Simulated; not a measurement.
**ZrBrN: guest atoms put in**

Aim: for ZrBrN, relax the crystal and put Na on empty sites and find the uptake energy and the swelling.

Program: an electronic-structure code. Level of theory: DFT PBE+D3(BJ), scalar-relativistic, plane waves, PAW. These are calculated values, not measurements.

3 further runs of the same task are left out: 3 set aside as unsound or not needed.

### 1 The starting structure

Symmetry: R-3m, No. 166, trigonal system. Conventional cell: a = 3.654 Å, b = 3.654 Å, c = 30.452 Å, α = 90.00°, β = 90.00°, γ = 120.00°. Around Zr (site symmetry 3m) lie 4 N at 2.15 to 2.16 Å and 3 Br at 2.89 Å. Br (site symmetry 3m) has 3 Zr at 2.89 Å as nearest neighbours. N (site symmetry 3m) has 4 Zr at 2.15 to 2.16 Å as nearest neighbours.

Structure file:

```cif
data_structure
_symmetry_space_group_name_H-M 'P 1'
_symmetry_Int_Tables_number 1
_cell_length_a 10.3677
_cell_length_b 10.3677
_cell_length_c 10.3677
_cell_angle_alpha 20.300
_cell_angle_beta 20.300
_cell_angle_gamma 20.300
_cell_volume 117.38
loop_
_atom_site_label
_atom_site_type_symbol
_atom_site_fract_x
_atom_site_fract_y
_atom_site_fract_z
_atom_site_occupancy
Zr1 Zr 0.87597 0.87597 0.87597 1
Zr2 Zr 0.12403 0.12403 0.12403 1
Br1 Br 0.60763 0.60763 0.60763 1
Br2 Br 0.39237 0.39237 0.39237 1
N1 N 0.80495 0.80495 0.80495 1
N2 N 0.19505 0.19505 0.19505 1
```

The structure comes from the Materials Project (structure only).

### 2 A first look at the start

The input, input.yaml:

```yaml
crystal:
  lattice:
    - [1.8270610019, 1.0548541612, 10.1508053798]
    - [-1.8270610019, 1.0548541612, 10.1508053798]
    - [0.0, -2.1097083225, 10.1508053798]
  atoms:
    - { symbol: Zr, position: [0.87597057, 0.87597057, 0.87597057] }
    - { symbol: Zr, position: [0.12402943, 0.12402943, 0.12402943] }
    - { symbol: Br, position: [0.60762986, 0.60762986, 0.60762986] }
    - { symbol: Br, position: [0.39237014, 0.39237014, 0.39237014] }
    - { symbol: "N", position: [0.80494645, 0.80494645, 0.80494645] }
    - { symbol: "N", position: [0.19505355, 0.19505355, 0.19505355] }
basis:
  ecutwfc: 420
kpoints:
  mp_grid: { grid: [6, 6, 6] }
hamiltonian:
  xc: pbe
  dispersion: d3bj
scf:
  occupations: { method: gaussian, width: 0.1 }
output:
  forces: true
  stress: true
  eigenvalues: true
```

Command:

```console
$ dft run input.yaml --threads 2 --pin off --max-ram 5120MiB --backend cpu --events-out ev --progress --plain --runs-dir out
```

The log of the run:

```text
Warning: RAYON_NUM_THREADS=2 ignored (pool sized by the plan → 2); use --threads N
basis.fft_grid_basis auto: the FFT boxes are laid along the combinations [[1, 0, -1], [0, 1, -1], [0, 0, 1]] of the cell's own vectors, 3.654, 3.654 and 10.368 Å long. The dense box has 25×25×72 points. Along the cell's own vectors, as sized, it would have 72×72×72, 8.29 times as many. Of the 12 symmetry operations that the crystal satisfies within crystal.symmetry.tolerance (time reversal apart; of a slab, those that keep its plane) the dense box along the cell's own vectors carries 12, and the one as laid loses 8 of those. basis.fft_grid_basis: typed keeps the cell's own vectors: state it where this run's energies or levels are differenced outside the engine with another run's, or held beside a run that keeps those vectors.
Engine: dft, x86_64-unknown-linux-gnu
Pseudopotentials: kind: paw
Pseudopotential: Zr, paw, valence charge 12, recommended cutoff 420 eV (normal), Zr.paw
Pseudopotential: Br, paw, valence charge 7, recommended cutoff 420 eV (normal), Br.paw
Pseudopotential: N, paw, valence charge 5, recommended cutoff 420 eV (normal), N.paw
Functional definition: PBE
  parameter kappa = 0.804
  parameter beta = 0.06672455060314922
  exchange = pbe_x(kappa = kappa, mu = beta*pi^2/3)
  correlation = pbe_c(beta = beta)
Crystal: 6 atoms, lattice volume = 117.381 Å³
Basis set: ecut = 420 eV, 2265 PW (Γ), FFT grids on a1−a3, a2−a3, a3, exchange–correlation on 50×50×144 points (8 copies of the dense FFT grid, shifted against one another)
Bands: 30, of which v1, the nominal top of the filled ones, is band 24 counted from 1 (23 counted from 0)
Symmetry: 12 space group operations
Space group: R-3m (ITA 166), of the structure as read, at distance tolerance 4.9e-5 Å
k-points: 32 of 216
Non-local potential: Zr, projectors of the file, l = 0: 3, l = 1: 2, l = 2: 2, l = 3: 2
Non-local potential: Br, projectors of the file, l = 0: 2, l = 1: 2, l = 2: 2
Non-local potential: N, projectors of the file, l = 0: 2, l = 1: 2, l = 2: 1
PAW form: soft (Blöchl's): semilocal exchange-correlation on the pseudo side does not see the compensation charge
PAW one-centre angular grid: Zr, 590 points (default); XC on 64 Gauss nodes
PAW one-centre angular grid: Br, 110 points (default); XC on 64 Gauss nodes
PAW one-centre angular grid: N, 110 points (default); XC on 64 Gauss nodes
Initial density: superposition of atomic densities (neutral atoms: chi_scale 0, normalization atom), corrected by the library's trained network
Initial wavefunctions: pseudopotential atomic-orbital guess
Functional: x = pbe(κ = 0.804, μ = 0.2195149727645171), c = pbe(β = 0.06672455060314922)
SCF iter   1: F=—  HF=-14713.770955 eV  |F-HF|=—  |Δ(HF+E_count)|=         —  Δρ=3.01e-3  dr2=7.11e-3  ethr=1.77e-3  ⟨swp⟩=6.3  Hψ=4519  notcnv=0
preconditioner: auto → Resta (q_TF=auto, 2.351 Å⁻¹)  ε∞=5.5  [insulator: Δε(μ)=1.506 eV  Ē_g=9.093 eV  σ=0.100 eV  W_gap=1.00  n_scr=30 (ndim 8)  ℏωp=19.4 eV  f_vac=0.081  D(μ)=0.00/eV (n_scr^D=0)  ε∞_Penn≈5.5]
SCF iter   2: F=—  HF=-14713.774106 eV  |F-HF|=—  |Δ(HF+E_count)|=   3.15e-3  Δρ=1.53e-3  dr2=1.56e-3  ethr=1.48e-5  ⟨swp⟩=2.3  Hψ=2016  notcnv=0
SCF iter   3: F=—  HF=-14713.775141 eV  |F-HF|=—  |Δ(HF+E_count)|=   1.03e-3  Δρ=7.79e-4  dr2=4.49e-4  ethr=3.25e-6  ⟨swp⟩=2.0  Hψ=1290  notcnv=0
automatic band count: iteration 3 solves 29 bands in place of 30: the levels show a gap, and the empty bands left out lie too high to hold charge; the band table lists the bands solved (type scf.n_extra_bands for more)
SCF iter   4: F=—  HF=-14713.775686 eV  |F-HF|=—  |Δ(HF+E_count)|=   5.45e-4  Δρ=1.51e-4  dr2=4.10e-5  ethr=9.36e-7  ⟨swp⟩=2.3  Hψ=1548  notcnv=0
SCF iter   5: F=—  HF=-14713.775778 eV  |F-HF|=—  |Δ(HF+E_count)|=   9.19e-5  Δρ=8.55e-5  dr2=1.74e-5  ethr=8.55e-8  ⟨swp⟩=3.0  Hψ=1560  notcnv=0
SCF iter   6: F=—  HF=-14713.775780 eV  |F-HF|=—  |Δ(HF+E_count)|=   2.08e-6  Δρ=2.43e-5  dr2=1.27e-6  ethr=3.62e-8  ⟨swp⟩=2.0  Hψ=1290  notcnv=0
SCF iter   7: F=-14713.775781 eV  HF=-14713.775781 eV  |F-HF|=1.14e-8  |Δ(HF+E_count)|=   1.49e-6  Δρ=4.43e-6  dr2=4.02e-8  ethr=2.08e-10  ⟨swp⟩=8.3  Hψ=4985  notcnv=0
SCF 1 converged in 7 iterations: F = -14713.775781 eV  dr2 = 4.02e-8
SCF converged after 7 iterations
Free energy (F): -14713.775781 eV
Harris-Foulkes:  -14713.775781 eV  (|F-HF|=1.14e-8)
Internal energy: -14713.775781 eV  (E = F + TS)
E sigma→0 (E₀):  -14713.775781 eV
Fermi energy:    8.560739 eV
--- Per-component energies (eV) ---
  E_band       = -307.306187
  E_kinetic    = 1197.795980
  E_local      = -4657.046321  (includes V_loc(G=0)·N_el)
  E_nonlocal   = 386.804737
  E_hartree    = 1865.399970
  E_xc         = -975.948980
  E_vxc        = -746.281281  (∫ρ·V_xc dr)
  E_paw        = -10653.816281  (= ΣΔE_a)
  E_vpaw       = -219.371209  (= ΣTr[D̂ρ^β])
  E_aug_tail   = 0.000246  (compensation charges beyond the density's cutoff)
  E_ewald      = -1875.137482
  E_disp       = -1.827650  (pairwise vdW)
  E_smearing   = -0.000000  (= −TS)
  E_closure    = -0.000000  (closes the sum)
  Σ components = -14713.775781   (vs F -14713.775781, Δ=0.00e0)
--- Forces (eV/Å), atoms counted from 1 ---
  atom   1  Zr     0.00000000     0.00000000    -0.10117175
  atom   2  Zr     0.00000000    -0.00000000     0.10117175
  atom   3  Br     0.00000000    -0.00000000     0.02448306
  atom   4  Br     0.00000000     0.00000000    -0.02448306
  atom   5  N      0.00000000     0.00000000    -0.03679055
  atom   6  N      0.00000000    -0.00000000     0.03679055
  max |Σ_I F_I| component: 1.39e-17 eV/Å
--- Stress (GPa, compression-positive) ---
       -1.629540       0.000000       0.000000
        0.000000      -1.629540      -0.000000
        0.000000      -0.000000      -1.220376
  P = ⅓ Tr σ = -1.4932 GPa (-14.932 kbar)
--- Band table (eV; the first three rows and the last of 32) ---
  k-point 0: bands = ["-40.6273", "-40.5743", "-18.9605", "-18.5976", "-18.5976", "-18.5242", "-18.5144", "-18.5144", "-6.9984", "-6.7551", "-5.4265", "-5.0265", "3.7540", "3.7831", "3.7831", "4.3649", "4.3649", "4.7067", "5.1833", "7.0248", "7.0248", "7.1006", "7.1006", "7.8024", "10.3436", "10.3436", "11.0133", "11.3995", "11.3995"]
  k-point 1: bands = ["-40.6183", "-40.5716", "-18.9496", "-18.7180", "-18.6219", "-18.5841", "-18.5278", "-18.5059", "-6.8034", "-6.6204", "-5.3182", "-4.9228", "3.4764", "3.7034", "3.9937", "4.1385", "4.7852", "5.0069", "5.6029", "5.9952", "6.2788", "6.6448", "6.9246", "7.5471", "10.5382", "10.6501", "11.1567", "11.5758", "12.3106"]
  k-point 2: bands = ["-40.5986", "-40.5680", "-18.9734", "-18.9110", "-18.6685", "-18.6558", "-18.5560", "-18.5260", "-6.4420", "-6.3604", "-5.0560", "-4.7309", "3.1136", "3.9113", "4.1303", "4.3217", "4.4405", "4.8422", "5.6998", "5.7441", "6.1458", "6.2651", "6.6007", "7.0112", "10.8274", "11.1188", "11.5180", "11.8557", "12.3876"]
  k-point 31: bands = ["-40.6273", "-40.5743", "-18.9604", "-18.5976", "-18.5976", "-18.5242", "-18.5144", "-18.5144", "-6.9323", "-6.8357", "-5.4016", "-5.0345", "3.7841", "3.7841", "3.9325", "4.1354", "4.3636", "4.3636", "5.8000", "6.9877", "6.9877", "7.1419", "7.1419", "7.5091", "10.3451", "10.3451", "11.0397", "11.3822", "11.3822"]
```

Wall time 2.4 s (2 threads of Intel Xeon Platinum 8488C (Sapphire Rapids), shared host); peak memory 0.49 GiB.

The probe gives pressure -1.5 GPa, largest force 0.10 eV/Å, gap on this mesh 1.53 eV.

(Part 1 of 4 ends here.)
